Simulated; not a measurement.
# SrO: trial inputs, part 2 of 2

Aim: change settings of a sound input for SrO at random, sound and unsound, see how each run ends, and step back from each failure until it runs.

DFT PBE, scalar-relativistic, plane waves, PAW for the reference; the trials change it, as their inputs show. The steps go on from the part before.

These settings were drawn at random to show what each does; none of the numbers is a converged property of the crystal.

The input of step 2, to which the differences refer:

```yaml
crystal:
  lattice:
    - [0.0, 2.5837846888, 2.5837846888]
    - [2.5837846888, 0.0, 2.5837846888]
    - [2.5837846888, 2.5837846888, 0.0]
  atoms:
    - { symbol: Sr, position: [0.5, 0.5, 0.5] }
    - { symbol: O, position: [0.0, 0.0, 0.0] }
basis:
  ecutwfc: 420
kpoints:
  mp_grid: { grid: [6, 6, 6] }
hamiltonian:
  xc: pbe
scf:
  occupations: { method: gaussian, width: 0.1 }
output:
  forces: true
  stress: true
  eigenvalues: true
```

## Step 8: Trial 4

input.yaml reads:

```yaml
crystal:
  lattice:
    - [0.0, 2.5837846888, 2.5837846888]
    - [2.5837846888, 0.0, 2.5837846888]
    - [2.5837846888, 2.5837846888, 0.0]
  atoms:
    - { symbol: Sr, position: [0.946, 0.804, 0.767] }
    - { symbol: O, position: [0.446, 0.304, 0.267] }
basis:
  ecutwfc: 420
  ecutrho_ratio: 5
kpoints:
  mp_grid: { grid: [2, 2, 2] }
  band_path: { path: [[0, 0, 0], [0.5, 0, 0], [0.5, 0.5, 0.5]], npoints: 8 }
hamiltonian:
  xc: revpbe
scf:
  occupations: { method: gaussian, width: 0.1 }
  lower_state_search: "off"
  mixing: { algorithm: msr1 }
  convergence: { dr2_threshold: "1e-13 eV" }
  max_iter: 50
output:
  forces: true
  stress: true
  eigenvalues: true
```

The run is started by

```sh
dft run input.yaml --threads 1 --pin off --max-ram 1331MiB --backend cpu --events-out ev --progress --plain --runs-dir out
```

Standard output, cut to the lines that bear on the results:

```text
Warning: RAYON_NUM_THREADS=1 ignored (pool sized by the plan → 1); use --threads N
[...]
Pseudopotentials: kind: paw
Pseudopotential: Sr, paw, valence charge 10, recommended cutoff 420 eV (normal), Sr.paw
Pseudopotential: O, paw, valence charge 6, recommended cutoff 420 eV (normal), O.paw
Functional definition: revPBE
[...]
Crystal: 2 atoms, lattice volume = 34.498 Å³
Basis set: ecut = 420 eV, 645 PW (Γ), exchange–correlation on 60×60×60 points (8 copies of the dense FFT grid, shifted against one another)
Bands: 12, of which v1, the nominal top of the filled ones, is band 8 counted from 1 (7 counted from 0)
Symmetry: 48 space group operations
Space group: Fm-3m (ITA 225), of the structure as read, at distance tolerance 3.3e-5 Å
k-points: 3 of 8
[...]
SCF iter   1: F=—  HF=-4120.459259 eV  |F-HF|=—  |Δ(HF+E_count)|=         —  Δρ=1.17e-2  dr2=5.87e-2  ethr=1.77e-3  ⟨swp⟩=7.3  Hψ=261  notcnv=0
[...]
SCF iter  10: F=-4120.447033 eV  HF=-4120.447033 eV  |F-HF|=9.09e-13  |Δ(HF+E_count)|=  1.82e-12  Δρ=1.68e-9  dr2=2.83e-16  ethr=1.00e-12  ⟨swp⟩=4.3  Hψ=108  notcnv=0
[...]
NSCF: frozen V_eff on 17 k-points
SCF converged after 10 iterations
Free energy (F): -4120.447033 eV
[...]
E sigma→0 (E₀):  -4120.447033 eV
Fermi energy:    9.731791 eV
[...]
--- Forces (eV/Å), atoms counted from 1 ---
  atom   1  Sr     0.00000000     0.00000000     0.00000000
  atom   2  O      0.00000000     0.00000000     0.00000000
[...]
--- Stress (GPa, compression-positive) ---
        3.985783      -0.000000       0.000000
        0.000000       3.985783       0.000000
        0.000000       0.000000       3.985783
  P = ⅓ Tr σ = 3.9858 GPa (39.858 kbar)
--- Band table (eV) ---
  k-point 0: bands = ["-24.5890", "-6.9826", "-6.2419", "-6.2419", "-6.2419", "8.1191", "8.1191", "8.1191", "12.0224", "14.1778", "14.1778", "14.1778"]
[...]
```

It took 1.9 s on 1 thread of an x86-64 CPU, shared host; peak memory 0.28 GiB.

The run converges in 10 SCF iterations on 3 irreducible k-points: pressure 3.99 GPa, gap between the k-points 3.23 eV.

## Step 9: Trial 5

Changes to input.yaml since step 2:

```diff
@@ -7,3 +7,3 @@
     - { symbol: Sr, position: [0.5, 0.5, 0.5] }
-    - { symbol: O, position: [0.0, 0.0, 0.0] }
+    - { symbol: O, position: [0.0, 0.0, 0.0], spin: 5.0 }
 basis:
@@ -16,2 +16,5 @@
   occupations: { method: gaussian, width: 0.1 }
+  lower_state_search: "off"
+  n_extra_bands: 0
+  max_iter: 74
 output:
@@ -20 +23,5 @@
   eigenvalues: true
+  populations: true
+magnetization:
+  spin_polarized: true
+  magnetic_field: 1
```

The run is started by

```sh
dft run input.yaml --threads 1 --pin off --max-ram 1331MiB --backend cpu --events-out ev --progress --plain --runs-dir out
```

Standard output:

```text
Error: inconsistent input (scf.n_extra_bands): n_bands = 8 cannot host the net starting moment |Σ_I m_I| = 5.0000 μB: with N_el = 16 the majority spin channel must hold (N_el + |M|)/2 = 10.5000 electrons at no more than one per band — at least 11 bands (8 bands cap the reachable moment at 2·n_bands − N_el = 0.0000 μB); raise scf.n_extra_bands until at least 11 bands are solved (omitted, it auto-derives to 15)
```

Run time: 0.16 s. Hardware: 1 thread, shared host; peak memory 0.08 GiB.

The program refuses the input.

## Step 10: Trial 5, with the band count set back

Changes to input.yaml since step 9:

```diff
@@ -17,3 +17,2 @@
   lower_state_search: "off"
-  n_extra_bands: 0
   max_iter: 74
```

The run is started by

```sh
dft run input.yaml --threads 1 --pin off --max-ram 1331MiB --backend cpu --events-out ev --progress --plain --runs-dir out
```

Standard output, cut to the lines that bear on the results:

```text
Warning: RAYON_NUM_THREADS=1 ignored (pool sized by the plan → 1); use --threads N
[...]
Pseudopotentials: kind: paw
Pseudopotential: Sr, paw, valence charge 10, recommended cutoff 420 eV (normal), Sr.paw
Pseudopotential: O, paw, valence charge 6, recommended cutoff 420 eV (normal), O.paw
Functional definition: PBE
[...]
Crystal: 2 atoms, lattice volume = 34.498 Å³
Basis set: ecut = 420 eV, 645 PW (Γ), exchange–correlation on 50×50×50 points (8 copies of the dense FFT grid, shifted against one another)
Bands: 15, of which v1, the nominal top of the filled ones, is band 8 counted from 1 (7 counted from 0)
Symmetry: 48 space group operations
Space group: Fm-3m (ITA 225), of the structure as read, at distance tolerance 3.3e-5 Å
Magnetic group: BNS 225.116 (UNI 1618), of the structure as read, at distance tolerance 3.3e-5 Å
k-points: 16 of 216
[...]
Starting moments: Σ|m| = 5 μB on 1 of 2 sites
Magnetic field: 1 T along the axis of the moments, on the spin alone (0.0579 meV per μB along it)
[...]
WARN: the starting moments were not kept: the SCF closed with an absolute magnetisation of 4.5e-7 μB, where they sum to 5 μB in size (1 site). That is at most 0.1 of that sum. Measured as dr2_m measures the in/out step, that magnetisation stands 7.5e-14 eV from none, at or under the [...]
Magnetization: 0.0000 μB (8.0000 up, 8.0000 down)
Absolute magnetization: 0.0000 μB (∫|ρ↑−ρ↓|, with the PAW one-centre terms)
Spin contamination: 0.0000 ħ² per cell (⟨S²⟩ above its minimum at these occupations)
Per-site moments (μB) at R_I (Å): [(-3.5859470032479744e-8, 1.06581118413), (1.948005963927082e-7, 1.06581118413)]
Free energy (F): -4114.626270 eV
[...]
E sigma→0 (E₀):  -4114.626270 eV
Fermi energy:    9.435579 eV
[...]
--- Forces (eV/Å), atoms counted from 1 ---
  atom   1  Sr     0.00000000    -0.00000000     0.00000000
  atom   2  O     -0.00000000     0.00000000    -0.00000000
[...]
--- Stress (GPa, compression-positive) ---
        1.393559      -0.000000      -0.000000
        0.000000       1.393559      -0.000000
        0.000000       0.000000       1.393559
  P = ⅓ Tr σ = 1.3936 GPa (13.936 kbar)
--- Band table (eV; the first three rows and the last of 32) ---
  k-point 0 ↑: bands = ["-24.5848", "-7.2688", "-6.2389", "-6.2389", "-6.2389", "7.7760", "7.7760", "7.7760", "11.6765", "14.0016", "14.0016", "14.0016", "16.1405", "16.1405", "20.1665"]
[...]
--- Löwdin populations: 2 sites ---
  site symbol       q [e]    m [muB]
     0     Sr      8.3526    -0.0000
     1      O      7.3426     0.0000
  spilling = 0.019052 (of n_electrons = 16.000000)
```

It took 4.6 s on 1 thread of an x86-64 CPU, shared host; peak memory 0.29 GiB.

The run converges in 15 SCF iterations on 16 irreducible k-points: pressure 1.39 GPa, gap between the k-points 3.32 eV, cell moment 0.00 μB. It warns that the starting moments were lost.

## Step 11: Trial 6

Changes to input.yaml since step 2:

```diff
@@ -8,8 +8,8 @@
     - { symbol: O, position: [0.0, 0.0, 0.0] }
-basis:
-  ecutwfc: 420
+total_charge: -1
+basis: {}
 kpoints:
-  mp_grid: { grid: [6, 6, 6] }
+  mp_grid: { grid: [2, 2, 2], shift: [0, 0, 0.5] }
 hamiltonian:
-  xc: pbe
+  xc: revpbe
 scf:
```

The run is started by

```sh
dft run input.yaml --threads 1 --pin off --max-ram 1331MiB --backend cpu --events-out ev --progress --plain --runs-dir out
```

Standard output, cut to the lines that bear on the results:

```text
Warning: crystal.symmetry: narrowed to the stabiliser of the k-point mesh — unitary ops 48 → 12; excluded 36 operations that carry a point of the 2×2×2 mesh (shift [0, 0, 0.5]) off the mesh (the run samples exactly the mesh kpoints.mp_grid names, as under crystal.symmetry.detect: false, [...]
Warning: RAYON_NUM_THREADS=1 ignored (pool sized by the plan → 1); use --threads N
[...]
Pseudopotentials: kind: paw
Pseudopotential: Sr, paw, valence charge 10, recommended cutoff 420 eV (normal), Sr.paw
Pseudopotential: O, paw, valence charge 6, recommended cutoff 420 eV (normal), O.paw
Functional definition: revPBE
[...]
Crystal: 2 atoms, lattice volume = 34.498 Å³
Basis set: ecut = 420 eV, 645 PW (Γ), exchange–correlation on 50×50×50 points (8 copies of the dense FFT grid, shifted against one another)
Bands: 13, of which v1, the nominal top of the filled ones, is band 9 counted from 1 (8 counted from 0)
Symmetry: 12 space group operations
k-points: 2 of 8
[...]
SCF iter   1: F=—  HF=-4110.161432 eV  |F-HF|=—  |Δ(HF+E_count)|=         —  Δρ=1.57e-1  dr2=8.42e0  ethr=1.77e-3  ⟨swp⟩=7.5  Hψ=191  notcnv=0
[...]
SCF iter   7: F=-4108.241124 eV  HF=-4108.241124 eV  |F-HF|=5.12e-10  |Δ(HF+E_count)|=   6.40e-8  Δρ=3.99e-6  dr2=1.73e-9  ethr=5.88e-10  ⟨swp⟩=9.5  Hψ=157  notcnv=0
[...]
SCF converged after 7 iterations
Free energy (F): -4108.241124 eV
[...]
E sigma→0 (E₀):  -4108.221842 eV
Entropy (-TS):   -0.038566 eV (-19.283 meV/atom)
Fermi energy:    12.188913 eV
[...]
--- Forces (eV/Å), atoms counted from 1 ---
  atom   1  Sr    -0.00000000    -0.00000000    -0.00000000
  atom   2  O     -0.00000000     0.00000000     0.00000000
[...]
--- Stress (GPa, compression-positive) ---
      -25.665974       7.566284      -7.566284
        7.566284     -25.665974      -7.566284
       -7.566284      -7.566284     -25.665974
  P = ⅓ Tr σ = -25.6660 GPa (-256.660 kbar)
--- Band table (eV) ---
  k-point 0: bands = ["-24.4876", "-8.6154", "-6.2847", "-6.2847", "-5.7219", "5.9820", "6.6989", "6.6989", "13.0401", "13.2368", "14.7127", "14.7127", "17.2760"]
[...]
```

Wall time 1.3 s (1 thread of an x86-64 CPU, shared host); peak memory 0.28 GiB.

The run converges in 7 SCF iterations on 2 irreducible k-points: pressure -25.67 GPa (with the neutralising background of the charged cell), no gap on the mesh. It warns that the mesh lowers the symmetry.

## Step 12: Results

The summary covers parts 1 to 2.

```
trial                                                                                                                          keys drawn  first outcome            set back  last run, energy against the reference (per atom)  its CPU time
    1                                 the dispersion correction, the wavefunction cutoff, the mixing, the occupations, the density cutoff      converged                none                                                n/a         1.2 s
    2                                                               the band count, the structure, the k-points, the task, the functional        refused            the task                                                n/a        0.94 s
    3                                        the Hubbard term, the structure, the k-points, the occupations, the density cutoff, the task        refused  the density cutoff                                                n/a          11 s
    4  the structure, the SCF limits, the k-points, the mixing, the density cutoff, the search for lower states, the task, the functional      converged                none                                                n/a         1.8 s
    5                                                                                                   the band count, the spin settings        refused      the band count                                                n/a         4.5 s
    6                                                                   the charge, the wavefunction cutoff, the k-points, the functional      converged                none                                                n/a         1.2 s
```

Of the 6 drawn inputs in this table 3 converged at once. Energies (at zero smearing) are compared only where functional, U, dispersion, potentials, charge, fields and number of atoms are the reference's. These settings were drawn at random to show what each does; none of the numbers is a converged property of the crystal.
